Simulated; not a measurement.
# CuH₂O (doublet): PBE, BLYP, r2SCAN, PBE0, B3LYP, wB97M-V, B2PLYP over a scan of the distance Cu1–O2, def2-SVP, part 2 of 3

Gaussian basis; def2-SVP, all electrons in the functionals, frozen cores in the correlation of double hybrids and RPA. The steps go on from the part before.

## (14) PBE0, 1.963 Å

in.yaml reads:

```yaml
crystal:
  periodic: [false, false, false]
  atoms:
    - {symbol: Cu, position_ang: [0.000000, 0.000000, 0.447602]}
    - {symbol: O, position_ang: [0.000000, 0.000000, -1.515398]}
    - {symbol: H, position_ang: [0.000000, -0.777006, -2.082400]}
    - {symbol: H, position_ang: [0.000000, 0.777006, -2.082400]}
basis:
  gaussian: {orbitals: def2-SVP}
magnetization: {spin_polarized: true, initial_magnetization: 1}
hamiltonian: {xc: {name: PBE0}}
output: {orbitals: {seedname: orbitals}}
```

The run is started by

```sh
$ dft run in.yaml --threads 1 --pin off --events-out ev --progress --plain --max-ram 4096MiB --backend cpu
```

Output (excerpt; [...] marks lines left out):

```text
Functional definition: PBE0
  name "PBE0"
  cite "Adamo & Barone, J. Chem. Phys. 110, 6158 (1999) doi:10.1063/1.478522"
  cite "Perdew, Burke & Ernzerhof, Phys. Rev. Lett. 77, 3865 (1996) doi:10.1103/PhysRevLett.77.3865"
  parent pbe
[...]
581 factors; integrals over basis functions are off by at most 1.2e-3 eV
[...]
mean field -46702.36171429 eV, -1716.2801370025 hartree, gradient 2.9e-5 eV, S^2 0.751861; 0 other end points of the search recorded, 0 dependent functions left out
reference -46702.36175314 eV, -1716.2801384300 hartree; 20, 19 occupied and 35, 36 virtual orbitals, 581 factors
Total energy: -46702.36175314 eV, -1716.2801384300 hartree
```

Wall time 2.2 s (1 thread of AMD EPYC 7R13, shared host).

From the report: ⟨S²⟩ of the determinant 0.752 (pure doublet: 0.75).

The fields below are evaluated on a grid from the run's orbitals.

Frontier orbitals at PBE0/def2-SVP (alpha spin), with the share of their density that lies nearest to each atom:

```tsv
orbital	energy (eV)	lies on
HOMO-1	-5.84	Cu1 97 %
HOMO	-3.57	Cu1 85 %
LUMO	0.71	H3, H4 about 37 % each; Cu1 13 %; O2 13 %
```

ELF in a plane through or near 4 of the atoms.

Values, 10 rows by 14 columns:
```
0.00 0.00 0.00 0.00 0.00 0.00 0.00 0.00 0.00 0.00 0.00 0.00 0.00 0.00
0.00 0.00 0.00 0.00 0.00 0.00 0.00 0.01 0.06 0.18 0.22 0.11 0.02 0.00
0.00 0.00 0.00 0.00 0.01 0.19 0.08 0.01 0.06 0.12 0.18 0.45 0.58 0.05
0.00 0.00 0.00 0.00 0.35 0.90 0.86 0.11 0.06 0.15 0.14 0.12 0.29 0.45
0.00 0.00 0.00 0.00 0.27 0.92 0.91 0.66 0.12 0.38 0.35 0.13 0.15 0.63
0.00 0.00 0.00 0.00 0.04 0.54 0.50 0.79 0.17 0.71 0.73 0.13 0.15 0.62
0.00 0.00 0.00 0.00 0.43 0.96 0.93 0.32 0.09 0.18 0.15 0.13 0.18 0.58
0.00 0.00 0.00 0.00 0.05 0.72 0.48 0.01 0.03 0.08 0.10 0.18 0.62 0.16
0.00 0.00 0.00 0.00 0.00 0.00 0.00 0.01 0.14 0.36 0.50 0.43 0.13 0.00
0.00 0.00 0.00 0.00 0.00 0.00 0.00 0.00 0.01 0.01 0.02 0.01 0.00 0.00
```
The map spans 8.7 Å across and 6.8 Å up, centred on the molecule. Atoms in the plane (x, y in Å): Cu1 (1.8, 0.0), O2 (-0.2, 0.0), H3 (-0.8, -0.8), H4 (-0.8, 0.8).

On the surface of density 0.002 e/bohr³ the electrostatic potential runs from -0.78 V near Cu1 to 2.87 V near H3.

The spin density lies nearest to Cu1 85 %.

## (15) PBE0, 2.205 Å

in.yaml reads:

```yaml
crystal:
  periodic: [false, false, false]
  atoms:
    - {symbol: Cu, position_ang: [0.000000, 0.000000, 0.501057]}
    - {symbol: O, position_ang: [0.000000, 0.000000, -1.703951]}
    - {symbol: H, position_ang: [0.000000, -0.777006, -2.270953]}
    - {symbol: H, position_ang: [0.000000, 0.777006, -2.270953]}
basis:
  gaussian: {orbitals: def2-SVP}
magnetization: {spin_polarized: true, initial_magnetization: 1}
hamiltonian: {xc: {name: PBE0}}
output: {forces: true, orbitals: {seedname: orbitals}}
```

The command is unchanged.

Output:

```text
Functional definition: PBE0
  name "PBE0"
  cite "Adamo & Barone, J. Chem. Phys. 110, 6158 (1999) doi:10.1063/1.478522"
  cite "Perdew, Burke & Ernzerhof, Phys. Rev. Lett. 77, 3865 (1996) doi:10.1103/PhysRevLett.77.3865"
  parent pbe
  parameter a = 0.25
  parameter kappa = 0.804
  parameter beta = 0.06672455060314922
  exchange = (1 - a)*pbe_x(kappa = kappa, mu = beta*pi^2/3) + a*exact_x
  correlation = pbe_c(beta = beta)
585 factors; integrals over basis functions are off by at most 7.3e-4 eV
mean field evaluation 1: about -46696.0937 eV, gradient 4.4e1 eV
mean field evaluation 2: about -46582.8177 eV, gradient 1.8e2 eV
mean field evaluation 4: about -46702.1004 eV, gradient 5.4e0 eV
mean field evaluation 8: about -46702.3580 eV, gradient 3.4e-1 eV
mean field evaluation 16: about -46702.3603 eV, gradient 5.8e-4 eV
mean field -46702.36030782 eV, -1716.2800853156 hartree, gradient 6.8e-5 eV, S^2 0.751420; 2 other end points of the search recorded, 0 dependent functions left out
the calculation of the forces begins
reference -46702.36034701 eV, -1716.2800867558 hartree; 20, 19 occupied and 35, 36 virtual orbitals, 585 factors
Total energy: -46702.36034701 eV, -1716.2800867558 hartree
Atom 0 at     0.000000     0.000000     0.501057 Å, force     0.000000    -0.000000    -0.334883 eV/Å
Atom 1 at     0.000000     0.000000    -1.703951 Å, force     0.000000    -0.000000     0.594126 eV/Å
Atom 2 at     0.000000    -0.777006    -2.270953 Å, force    -0.000000    -0.060614    -0.129621 eV/Å
Atom 3 at     0.000000     0.777006    -2.270953 Å, force     0.000000     0.060614    -0.129621 eV/Å
Dipole moment:    -0.000000    -0.000000    -0.821614 e Å
```

Wall time 2.6 s (1 thread of AMD EPYC 7R13, shared host).

From the report: ⟨S²⟩ of the determinant 0.751 (pure doublet: 0.75).

## (16) PBE0, 2.387 Å

in.yaml reads:

```yaml
crystal:
  periodic: [false, false, false]
  atoms:
    - {symbol: Cu, position_ang: [0.000000, 0.000000, 0.541255]}
    - {symbol: O, position_ang: [0.000000, 0.000000, -1.845745]}
    - {symbol: H, position_ang: [0.000000, -0.777006, -2.412747]}
    - {symbol: H, position_ang: [0.000000, 0.777006, -2.412747]}
basis:
  gaussian: {orbitals: def2-SVP}
magnetization: {spin_polarized: true, initial_magnetization: 1}
hamiltonian: {xc: {name: PBE0}}
output: {forces: true, orbitals: {seedname: orbitals}}
```

Launched as before.

Output:

```text
Functional definition: PBE0
  name "PBE0"
  cite "Adamo & Barone, J. Chem. Phys. 110, 6158 (1999) doi:10.1063/1.478522"
  cite "Perdew, Burke & Ernzerhof, Phys. Rev. Lett. 77, 3865 (1996) doi:10.1103/PhysRevLett.77.3865"
  parent pbe
  parameter a = 0.25
  parameter kappa = 0.804
  parameter beta = 0.06672455060314922
  exchange = (1 - a)*pbe_x(kappa = kappa, mu = beta*pi^2/3) + a*exact_x
  correlation = pbe_c(beta = beta)
586 factors; integrals over basis functions are off by at most 7.3e-4 eV
mean field evaluation 1: about -46695.9958 eV, gradient 4.5e1 eV
mean field evaluation 2: about -46590.2777 eV, gradient 1.8e2 eV
mean field evaluation 4: about -46702.0796 eV, gradient 4.5e0 eV
mean field evaluation 8: about -46702.2865 eV, gradient 2.1e-1 eV
mean field evaluation 16: about -46702.2878 eV, gradient 6.1e-4 eV
mean field evaluation 32: about -46702.2126 eV, gradient 4.8e0 eV
mean field -46702.28783815 eV, -1716.2774221042 hartree, gradient 4.0e-5 eV, S^2 0.751189; 4 other end points of the search recorded, 0 dependent functions left out
the calculation of the forces begins
reference -46702.28787669 eV, -1716.2774235207 hartree; 20, 19 occupied and 35, 36 virtual orbitals, 586 factors
Total energy: -46702.28787669 eV, -1716.2774235207 hartree
Atom 0 at     0.000000     0.000000     0.541255 Å, force     0.000000    -0.000000    -0.421820 eV/Å
Atom 1 at     0.000000     0.000000    -1.845745 Å, force     0.000000    -0.000000     0.702407 eV/Å
Atom 2 at     0.000000    -0.777006    -2.412747 Å, force    -0.000000     0.023671    -0.140293 eV/Å
Atom 3 at     0.000000     0.777006    -2.412747 Å, force    -0.000000    -0.023671    -0.140293 eV/Å
Dipole moment:    -0.000000    -0.000000    -0.765355 e Å
```

Run time: 3 s. Hardware: 1 thread of AMD EPYC 7R13, shared host.

From the report: ⟨S²⟩ of the determinant 0.751 (pure doublet: 0.75).

From 2.205 Å: +1.7 kcal/mol.

## (17) PBE0, 3.052 Å

in.yaml reads:

```yaml
crystal:
  periodic: [false, false, false]
  atoms:
    - {symbol: Cu, position_ang: [0.000000, 0.000000, 2.572501]}
    - {symbol: O, position_ang: [0.000000, 0.000000, -0.479499]}
    - {symbol: H, position_ang: [0.000000, -0.777006, -1.046501]}
    - {symbol: H, position_ang: [0.000000, 0.777006, -1.046501]}
basis:
  gaussian: {orbitals: def2-SVP}
magnetization: {spin_polarized: true, initial_magnetization: 1}
hamiltonian: {xc: {name: PBE0}}
output: {forces: true, orbitals: {seedname: orbitals}}
```

The command is unchanged.

Output:

```text
Functional definition: PBE0
  name "PBE0"
  cite "Adamo & Barone, J. Chem. Phys. 110, 6158 (1999) doi:10.1063/1.478522"
  cite "Perdew, Burke & Ernzerhof, Phys. Rev. Lett. 77, 3865 (1996) doi:10.1103/PhysRevLett.77.3865"
  parent pbe
  parameter a = 0.25
  parameter kappa = 0.804
  parameter beta = 0.06672455060314922
  exchange = (1 - a)*pbe_x(kappa = kappa, mu = beta*pi^2/3) + a*exact_x
  correlation = pbe_c(beta = beta)
584 factors; integrals over basis functions are off by at most 7.8e-4 eV
mean field evaluation 1: about -46695.6410 eV, gradient 4.5e1 eV
mean field evaluation 2: about -46657.8767 eV, gradient 1.3e2 eV
mean field evaluation 4: about -46701.9531 eV, gradient 2.6e0 eV
mean field evaluation 8: about -46702.0743 eV, gradient 8.7e-2 eV
mean field evaluation 16: about -46702.0744 eV, gradient 5.6e-4 eV
mean field evaluation 32: about -46700.4204 eV, gradient 1.9e1 eV
mean field -46702.07444454 eV, -1716.2695800339 hartree, gradient 2.4e-5 eV, S^2 0.750734; 4 other end points of the search recorded, 0 dependent functions left out
the calculation of the forces begins
reference -46702.07448307 eV, -1716.2695814497 hartree; 20, 19 occupied and 35, 36 virtual orbitals, 584 factors
Total energy: -46702.07448307 eV, -1716.2695814497 hartree
Atom 0 at     0.000000     0.000000     2.572501 Å, force     0.000000    -0.000000    -0.217189 eV/Å
Atom 1 at     0.000000     0.000000    -0.479499 Å, force    -0.000000    -0.000000     0.602429 eV/Å
Atom 2 at     0.000000    -0.777006    -1.046501 Å, force     0.000000     0.196666    -0.192620 eV/Å
Atom 3 at     0.000000     0.777006    -1.046501 Å, force     0.000000    -0.196666    -0.192620 eV/Å
Dipole moment:     0.000000     0.000000    -0.584854 e Å
```

Wall time 3.1 s (1 thread of AMD EPYC 7R13, shared host).

From the report: ⟨S²⟩ of the determinant 0.751 (pure doublet: 0.75).

From 2.205 Å: +6.6 kcal/mol.

Orbitals, density, ELF and potential are computed afterwards from the orbital file.

Frontier orbitals at PBE0/def2-SVP (alpha spin), with the share of their density that lies nearest to each atom:

```tsv
orbital	energy (eV)	lies on
HOMO	-4.20	Cu1 94 %
LUMO	1.33	H3, H4 about 36 % each; O2 15 %; Cu1 12 %
```

ELF in a plane through or near 4 of the atoms.

Ten even steps from '0' (0.00) to '9' (0.98):
```
0000000000000000000000000000
0000000000000000000000000000
0000000000000000000011000000
0000000000000000012333320000
0000000003541000021101134100
0000000018873000000000013310
0000000069996200000111101330
0000000069997521000111110230
0000000038998764001354110131
0000000002571597001637311132
0000000002572697001647311132
0000000038998764001354110131
0000000069997521000111110230
0000000069996200000111101330
0000000018883000000000013310
0000000003541000021111133100
0000000000000000012334320000
0000000000000000000111000000
0000000000000000000000000000
0000000000000000000000000000
```
The map spans 10.3 Å across and 6.8 Å up, centred on the molecule. Atoms in the plane (x, y in Å): Cu1 (2.6, 0.0), O2 (-0.5, 0.0), H3 (-1.0, -0.8), H4 (-1.0, 0.8).

On the surface of density 0.002 e/bohr³ the electrostatic potential runs from -1.24 V near O2 to 2.24 V near H3.

The spin density lies nearest to Cu1 95 %.

## (18) B3LYP, 1.963 Å

in.yaml reads:

```yaml
crystal:
  periodic: [false, false, false]
  atoms:
    - {symbol: Cu, position_ang: [0.000000, 0.000000, 0.447602]}
    - {symbol: O, position_ang: [0.000000, 0.000000, -1.515398]}
    - {symbol: H, position_ang: [0.000000, -0.777006, -2.082400]}
    - {symbol: H, position_ang: [0.000000, 0.777006, -2.082400]}
basis:
  gaussian: {orbitals: def2-SVP}
magnetization: {spin_polarized: true, initial_magnetization: 1}
hamiltonian: {xc: {name: B3LYP}}
```

Launched as before.

Output (excerpt; [...] marks lines left out):

```text
Functional definition: B3LYP
  name "B3LYP"
  cite "Stephens, Devlin, Chabalowski & Frisch, J. Phys. Chem. 98, 11623 (1994) doi:10.1021/j100096a001"
  cite "Becke, Phys. Rev. A 38, 3098 (1988) doi:10.1103/PhysRevA.38.3098"
  cite "Lee, Yang & Parr, Phys. Rev. B 37, 785 (1988) doi:10.1103/PhysRevB.37.785"
  cite "Vosko, Wilk & Nusair, Can. J. Phys. 58, 1200 (1980) doi:10.1139/p80-159"
[...]
581 factors; integrals over basis functions are off by at most 1.2e-3 eV
[...]
mean field -46712.60016565 eV, -1716.6563931502 hartree, gradient 5.6e-5 eV, S^2 0.751202; 0 other end points of the search recorded, 0 dependent functions left out
reference -46712.60037845 eV, -1716.6564009702 hartree; 20, 19 occupied and 35, 36 virtual orbitals, 581 factors
Total energy: -46712.60037845 eV, -1716.6564009702 hartree
```

It took 2 s on 1 thread of AMD EPYC 7R13, shared host.

From the report: ⟨S²⟩ of the determinant 0.751 (pure doublet: 0.75).

## (19) B3LYP, 2.205 Å

in.yaml reads:

```yaml
crystal:
  periodic: [false, false, false]
  atoms:
    - {symbol: Cu, position_ang: [0.000000, 0.000000, 0.501057]}
    - {symbol: O, position_ang: [0.000000, 0.000000, -1.703951]}
    - {symbol: H, position_ang: [0.000000, -0.777006, -2.270953]}
    - {symbol: H, position_ang: [0.000000, 0.777006, -2.270953]}
basis:
  gaussian: {orbitals: def2-SVP}
magnetization: {spin_polarized: true, initial_magnetization: 1}
hamiltonian: {xc: {name: B3LYP}}
```

The command is unchanged.

Output (excerpt; [...] marks lines left out):

```text
Functional definition: B3LYP
  name "B3LYP"
  cite "Stephens, Devlin, Chabalowski & Frisch, J. Phys. Chem. 98, 11623 (1994) doi:10.1021/j100096a001"
  cite "Becke, Phys. Rev. A 38, 3098 (1988) doi:10.1103/PhysRevA.38.3098"
  cite "Lee, Yang & Parr, Phys. Rev. B 37, 785 (1988) doi:10.1103/PhysRevB.37.785"
  cite "Vosko, Wilk & Nusair, Can. J. Phys. 58, 1200 (1980) doi:10.1139/p80-159"
[...]
585 factors; integrals over basis functions are off by at most 7.3e-4 eV
[...]
mean field -46712.59309357 eV, -1716.6561332560 hartree, gradient 5.5e-5 eV, S^2 0.750841; 4 other end points of the search recorded, 0 dependent functions left out
reference -46712.59330700 eV, -1716.6561410993 hartree; 20, 19 occupied and 35, 36 virtual orbitals, 585 factors
Total energy: -46712.59330700 eV, -1716.6561410993 hartree
```

It took 2.6 s on 1 thread of AMD EPYC 7R13, shared host.

From the report: ⟨S²⟩ of the determinant 0.751 (pure doublet: 0.75).

## (20) B3LYP, 2.387 Å

in.yaml reads:

```yaml
crystal:
  periodic: [false, false, false]
  atoms:
    - {symbol: Cu, position_ang: [0.000000, 0.000000, 0.541255]}
    - {symbol: O, position_ang: [0.000000, 0.000000, -1.845745]}
    - {symbol: H, position_ang: [0.000000, -0.777006, -2.412747]}
    - {symbol: H, position_ang: [0.000000, 0.777006, -2.412747]}
basis:
  gaussian: {orbitals: def2-SVP}
magnetization: {spin_polarized: true, initial_magnetization: 1}
hamiltonian: {xc: {name: B3LYP}}
```

Launched as before.

Output (excerpt; [...] marks lines left out):

```text
Functional definition: B3LYP
  name "B3LYP"
  cite "Stephens, Devlin, Chabalowski & Frisch, J. Phys. Chem. 98, 11623 (1994) doi:10.1021/j100096a001"
  cite "Becke, Phys. Rev. A 38, 3098 (1988) doi:10.1103/PhysRevA.38.3098"
  cite "Lee, Yang & Parr, Phys. Rev. B 37, 785 (1988) doi:10.1103/PhysRevB.37.785"
  cite "Vosko, Wilk & Nusair, Can. J. Phys. 58, 1200 (1980) doi:10.1139/p80-159"
[...]
586 factors; integrals over basis functions are off by at most 7.3e-4 eV
[...]
mean field -46712.51274497 eV, -1716.6531804993 hartree, gradient 5.0e-5 eV, S^2 0.750666; 6 other end points of the search recorded, 0 dependent functions left out
reference -46712.51295799 eV, -1716.6531883277 hartree; 20, 19 occupied and 35, 36 virtual orbitals, 586 factors
Total energy: -46712.51295799 eV, -1716.6531883277 hartree
```

Run time: 2.8 s. Hardware: 1 thread of AMD EPYC 7R13, shared host.

From the report: ⟨S²⟩ of the determinant 0.751 (pure doublet: 0.75).

From 2.205 Å: +1.9 kcal/mol.

## (21) B3LYP, 3.052 Å

in.yaml reads:

```yaml
crystal:
  periodic: [false, false, false]
  atoms:
    - {symbol: Cu, position_ang: [0.000000, 0.000000, 2.572501]}
    - {symbol: O, position_ang: [0.000000, 0.000000, -0.479499]}
    - {symbol: H, position_ang: [0.000000, -0.777006, -1.046501]}
    - {symbol: H, position_ang: [0.000000, 0.777006, -1.046501]}
basis:
  gaussian: {orbitals: def2-SVP}
magnetization: {spin_polarized: true, initial_magnetization: 1}
hamiltonian: {xc: {name: B3LYP}}
```

Launched as before.

Output (excerpt; [...] marks lines left out):

```text
Functional definition: B3LYP
  name "B3LYP"
  cite "Stephens, Devlin, Chabalowski & Frisch, J. Phys. Chem. 98, 11623 (1994) doi:10.1021/j100096a001"
  cite "Becke, Phys. Rev. A 38, 3098 (1988) doi:10.1103/PhysRevA.38.3098"
  cite "Lee, Yang & Parr, Phys. Rev. B 37, 785 (1988) doi:10.1103/PhysRevB.37.785"
  cite "Vosko, Wilk & Nusair, Can. J. Phys. 58, 1200 (1980) doi:10.1139/p80-159"
[...]
584 factors; integrals over basis functions are off by at most 7.8e-4 eV
[...]
mean field -46712.27939035 eV, -1716.6446048753 hartree, gradient 9.4e-6 eV, S^2 0.750390; 4 other end points of the search recorded, 0 dependent functions left out
reference -46712.27961150 eV, -1716.6446130023 hartree; 20, 19 occupied and 35, 36 virtual orbitals, 584 factors
Total energy: -46712.27961150 eV, -1716.6446130023 hartree
```

It took 2.8 s on 1 thread of AMD EPYC 7R13, shared host.

From the report: ⟨S²⟩ of the determinant 0.750 (pure doublet: 0.75).

From 2.205 Å: +7.2 kcal/mol.

## (22) wB97M-V, 1.963 Å

in.yaml reads:

```yaml
crystal:
  periodic: [false, false, false]
  atoms:
    - {symbol: Cu, position_ang: [0.000000, 0.000000, 0.447602]}
    - {symbol: O, position_ang: [0.000000, 0.000000, -1.515398]}
    - {symbol: H, position_ang: [0.000000, -0.777006, -2.082400]}
    - {symbol: H, position_ang: [0.000000, 0.777006, -2.082400]}
basis:
  gaussian: {orbitals: def2-SVP}
magnetization: {spin_polarized: true, initial_magnetization: 1}
hamiltonian: {xc: {name: wB97M-V}}
output: {orbitals: {seedname: orbitals}}
```

The command is unchanged.

Output (excerpt; [...] marks lines left out):

```text
Functional definition: wB97M-V
  name "wB97M-V"
  cite "Mardirossian & Head-Gordon, J. Chem. Phys. 144, 214110 (2016) doi:10.1063/1.4952647"
  cite "Becke, J. Chem. Phys. 107, 8554 (1997) doi:10.1063/1.475007"
  cite "Vydrov & Van Voorhis, J. Chem. Phys. 133, 244103 (2010) doi:10.1063/1.3521275"
  # Of w^i u^j: cxij and so on, Table III.
[...]
  gx(w, u) = 1 - cx + cx01*u + cx10*w
[...]
581 factors; integrals over basis functions are off by at most 1.2e-3 eV
116 factors; integrals over basis functions are off by at most 1.2e-4 eV
[...]
mean field -46707.85672187 eV, -1716.4820748062 hartree, gradient 4.7e-5 eV, S^2 0.751343; 2 other end points of the search recorded, 0 dependent functions left out
reference -46707.85676923 eV, -1716.4820765468 hartree; 20, 19 occupied and 35, 36 virtual orbitals, 581 factors
Total energy: -46707.85676923 eV, -1716.4820765468 hartree
```

Run time: 10 s. Hardware: 1 thread of AMD EPYC 7R13, shared host; peak memory 0.28 GiB.

From the report: ⟨S²⟩ of the determinant 0.751 (pure doublet: 0.75).

## (23) wB97M-V, 2.205 Å

in.yaml reads:

```yaml
crystal:
  periodic: [false, false, false]
  atoms:
    - {symbol: Cu, position_ang: [0.000000, 0.000000, 0.501057]}
    - {symbol: O, position_ang: [0.000000, 0.000000, -1.703951]}
    - {symbol: H, position_ang: [0.000000, -0.777006, -2.270953]}
    - {symbol: H, position_ang: [0.000000, 0.777006, -2.270953]}
basis:
  gaussian: {orbitals: def2-SVP}
magnetization: {spin_polarized: true, initial_magnetization: 1}
hamiltonian: {xc: {name: wB97M-V}}
output: {forces: true, orbitals: {seedname: orbitals}}
```

The command is unchanged.

Output:

```text
Functional definition: wB97M-V
  name "wB97M-V"
  cite "Mardirossian & Head-Gordon, J. Chem. Phys. 144, 214110 (2016) doi:10.1063/1.4952647"
  cite "Becke, J. Chem. Phys. 107, 8554 (1997) doi:10.1063/1.475007"
  cite "Vydrov & Van Voorhis, J. Chem. Phys. 133, 244103 (2010) doi:10.1063/1.3521275"
  # Of w^i u^j: cxij and so on, Table III.
  parameter omega = 0.3/bohr
  parameter cx = 0.15
  parameter cx01 = 1.007
  parameter cx10 = 0.259
  parameter css00 = 0.443
  parameter css04 = -1.437
  parameter css10 = -4.535
  parameter css20 = -3.390
  parameter css43 = 4.278
  parameter cos00 = 1.000
  parameter cos10 = 1.358
  parameter cos20 = 2.924
  parameter cos21 = -8.812
  parameter cos60 = -1.390
  parameter cos61 = 9.142
  parameter b = 6.0
  parameter c = 0.01
  gx(w, u) = 1 - cx + cx01*u + cx10*w
  gss(w, u) = css00 + css04*u^4 + css10*w + css20*w^2 + css43*w^4*u^3
  gos(w, u) = cos00 + cos10*w + (cos20 + cos21*u)*w^2 + (cos60 + cos61*u)*w^6
  exchange = spin_sum(e_x_unif_sr(omega)*gx(b97_w, b97_u_x)) + cx*exact_x_sr(omega) + exact_x_lr(omega)
  correlation = spin_sum(e_c_pw_mod_same_spin*gss(b97_w, b97_u_same))
      + integral(e_c_pw_mod_opposite_spin*gos(b97_w_opposite, b97_u_opposite)) + vv10(b, c)
585 factors; integrals over basis functions are off by at most 7.3e-4 eV
116 factors; integrals over basis functions are off by at most 1.2e-4 eV
mean field evaluation 1: about -46702.1070 eV, gradient 4.2e1 eV
mean field evaluation 2: about -46689.7737 eV, gradient 8.7e1 eV
mean field evaluation 4: about -46707.7536 eV, gradient 2.1e0 eV
mean field evaluation 8: about -46707.8437 eV, gradient 1.7e-1 eV
mean field evaluation 16: about -46707.8448 eV, gradient 8.7e-3 eV
mean field evaluation 32: about -46707.6029 eV, gradient 8.9e0 eV
mean field -46707.84480599 eV, -1716.4816369058 hartree, gradient 6.4e-5 eV, S^2 0.751083; 6 other end points of the search recorded, 0 dependent functions left out
the calculation of the forces begins
reference -46707.84485352 eV, -1716.4816386524 hartree; 20, 19 occupied and 35, 36 virtual orbitals, 585 factors
Total energy: -46707.84485352 eV, -1716.4816386524 hartree
Atom 0 at     0.000000     0.000000     0.501057 Å, force    -0.000000    -0.000000    -0.410281 eV/Å
Atom 1 at     0.000000     0.000000    -1.703951 Å, force     0.000000    -0.000000     0.704964 eV/Å
Atom 2 at     0.000000    -0.777006    -2.270953 Å, force    -0.000000    -0.103231    -0.147341 eV/Å
Atom 3 at     0.000000     0.777006    -2.270953 Å, force    -0.000000     0.103231    -0.147342 eV/Å
Dipole moment:    -0.000000    -0.000000    -0.872790 e Å
```

Wall time 13 s (1 thread of AMD EPYC 7R13, shared host); peak memory 0.28 GiB.

From the report: ⟨S²⟩ of the determinant 0.751 (pure doublet: 0.75).

[end of part 2 of 3]
